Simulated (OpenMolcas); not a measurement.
# Pt⁶⁺ among point charges: CASSCF and CASPT2 levels and susceptibility

Aim: the splitting of the states of Pt⁶⁺ in the field of 8 point charges, its lowest levels with spin-orbit coupling and its magnetic susceptibility.

The numbers are computed with OpenMolcas 26.06 (state-averaged CASSCF and CASPT2, spin-orbit coupling by RASSI with atomic mean-field integrals), except any that are marked as measured or tabulated.

## 1. What is computed

```
Species                           : Pt⁶⁺ (platinum, Z = 78, 72 electrons)
Basis                             : ANO-RCC-VTZP [8s7p5d3f1g], 84 functions
Scalar Hamiltonian                : DKH2, point nucleus
Inactive shells                   : 1s 2s 2p 3s 3p 3d 4s 4p 4d 4f 5s 5p
Active space                      : 4 electrons in 5 orbitals (5d)
Some configurations of this space : 5d⁴
Orbitals                          : optimised for each spin and parity, averaged over all roots
```

The outer shells:

5d4
```
5d [↑ ][↑ ][↑ ][↑ ][  ]
```

The ion sits among 8 point charges of -1.2 e arranged as a cube (Oh), 2.16 Å from the ion.

Each step is its own input file, run in one work folder so that later steps find the files of earlier ones. Labels, J, g values, rates, χT and fits are worked out afterwards by a script from the matrices that RASSI stores. The input lists half of the charges; inversion (Group=XYZ) makes the rest.

## 2. GATEWAY and SEWARD: basis and integrals

a.inp

```
&GATEWAY
Coord
1

Pt 0.0 0.0 0.0
Basis=ANO-RCC-VTZP
Group=XYZ
NoMove
AngMom=0.0 0.0 0.0
AMFI
XField
4 Angstrom 0
1.247077 1.247077 1.247077 -1.200000
1.247077 1.247077 -1.247077 -1.200000
1.247077 -1.247077 1.247077 -1.200000
1.247077 -1.247077 -1.247077 -1.200000
&SEWARD
```

The run is started by

```
> OMP_NUM_THREADS=1 MOLCAS_MEM=1689 MOLCAS_PROJECT=a pymolcas a.inp > a.log
```

Log:

```text
Basis set label: PT.ANO-RCC...8S7P5D3F1G.

      Electronic valence basis set:
      ------------------
      Associated Effective Charge  78.000000 au
      Associated Actual Charge     78.000000 au
      Nuclear Model: Point charge

      Shell  nPrim  nBasis  Cartesian Spherical Contaminant
         s      24       8        X
         p      21       7        X
         d      15       5                 X
         f      11       3                 X
         g       4       1                 X
                  Relativistic Douglas-Kroll-Hess integrals:
                    - DKH order of Hamiltonian: 2
                    - DKH order of Properties : 0
                  Atomic mean-field integrals
```

## 3. CASSCF: quintets of even parity, 5 roots

a.inp

```
&RASSCF
FileOrb=start.orb
Symmetry=1
Spin=5
nActEl=4 0 0
Inactive=15 19
Ras2=5 0
CIRoot=5 5 1
SDav=5
CIMx=300
Iter=120 100
PrWF=0.3
OrbListing=Nothing
MaxOrb=0
>>> COPY $Project.JobIph JOB001
```

start.orb holds the contracted functions of the basis, ordered by shell, or the orbitals of the step before.

Log, shortened:

```text
[...]
      Number of active orbitals                  5
[...]
      Spin quantum number                      2.0
[...]
      Active orbitals                            5   0
[...]
      Number of CSFs                             5
      Number of root(s) required                 5
[...]
      Convergence after  8 iterations
[...]
      Natural orbitals and occupation numbers for root  1
      sym 1:   1.000000   0.000000   1.000000   1.000000   1.000000
      Natural orbitals and occupation numbers for root  2
      sym 1:   0.000000   1.000000   1.000000   1.000000   1.000000
      Natural orbitals and occupation numbers for root  3
      sym 1:   1.000000  -0.000000   1.000000   1.000000   1.000000
::    RASSCF root number  1 Total energy: -18401.63119740
::    RASSCF root number  2 Total energy: -18401.63119740
::    RASSCF root number  3 Total energy: -18401.63119740
::    RASSCF root number  4 Total energy: -18401.62054923
::    RASSCF root number  5 Total energy: -18401.62054923
```

## 4. Reference wave functions, triplets of even parity, 45 roots

a.inp

```
&RASSCF
FileOrb=start.orb
Symmetry=1
Spin=3
nActEl=4 0 0
Inactive=15 19
Ras2=5 0
CIRoot=45 45 1
SDav=45
CIMx=300
Iter=120 100
PrWF=0.3
OrbListing=Nothing
MaxOrb=0
>>> COPY $Project.JobIph JOB002
```

Log, shortened:

```text
[...]
      Number of active orbitals                  5
[...]
      Spin quantum number                      1.0
[...]
      Active orbitals                            5   0
[...]
      Number of CSFs                            45
      Number of root(s) required                45
[...]
      Convergence after  7 iterations
[...]
      Natural orbitals and occupation numbers for root  1
      sym 1:   0.264988   0.307759   1.625468   0.790732   1.011054
      Natural orbitals and occupation numbers for root  2
      sym 1:   0.318739   0.264229   1.026625   0.779699   1.610708
      Natural orbitals and occupation numbers for root  3
      sym 1:   0.358866   0.738718   1.081496   0.262156   1.558763
::    RASSCF root number  1 Total energy: -18401.54080761
::    RASSCF root number  2 Total energy: -18401.54080761
::    RASSCF root number  3 Total energy: -18401.54080761
[...]
::    RASSCF root number 27 Total energy: -18401.50336342
::    RASSCF root number 28 Total energy: -18401.50186408
::    RASSCF root number 29 Total energy: -18401.50186408
::    RASSCF root number 30 Total energy: -18401.50186408
```

## 5. CASSCF: singlets of even parity, 50 roots

a.inp

```
&RASSCF
FileOrb=start.orb
Symmetry=1
Spin=1
nActEl=4 0 0
Inactive=15 19
Ras2=5 0
CIRoot=50 50 1
SDav=50
CIMx=300
Iter=120 100
PrWF=0.3
OrbListing=Nothing
MaxOrb=0
>>> COPY $Project.JobIph JOB003
```

Log, shortened:

```text
[...]
      Number of active orbitals                  5
[...]
      Spin quantum number                      0.0
[...]
      Active orbitals                            5   0
[...]
      Number of CSFs                            50
      Number of root(s) required                50
[...]
      Convergence after  7 iterations
[...]
      Natural orbitals and occupation numbers for root  1
      sym 1:   0.138978   0.138978   0.138978   1.791533   1.791533
      Natural orbitals and occupation numbers for root  2
      sym 1:   1.158454   0.272017   0.098586   0.827064   1.643878
      Natural orbitals and occupation numbers for root  3
      sym 1:   0.092034   0.304659   0.800900   1.621911   1.180495
::    RASSCF root number  1 Total energy: -18401.50197412
::    RASSCF root number  2 Total energy: -18401.49562185
::    RASSCF root number  3 Total energy: -18401.49562185
[...]
::    RASSCF root number 27 Total energy: -18401.43493876
::    RASSCF root number 28 Total energy: -18401.43493876
::    RASSCF root number 29 Total energy: -18401.41832583
::    RASSCF root number 30 Total energy: -18401.41635320
```

(Part 1 of 2 ends here.)

Time and hardware: of two timed runs behind this, the shorter took 15 s of wall time and the longer 25 s, on one thread (processor not recorded).
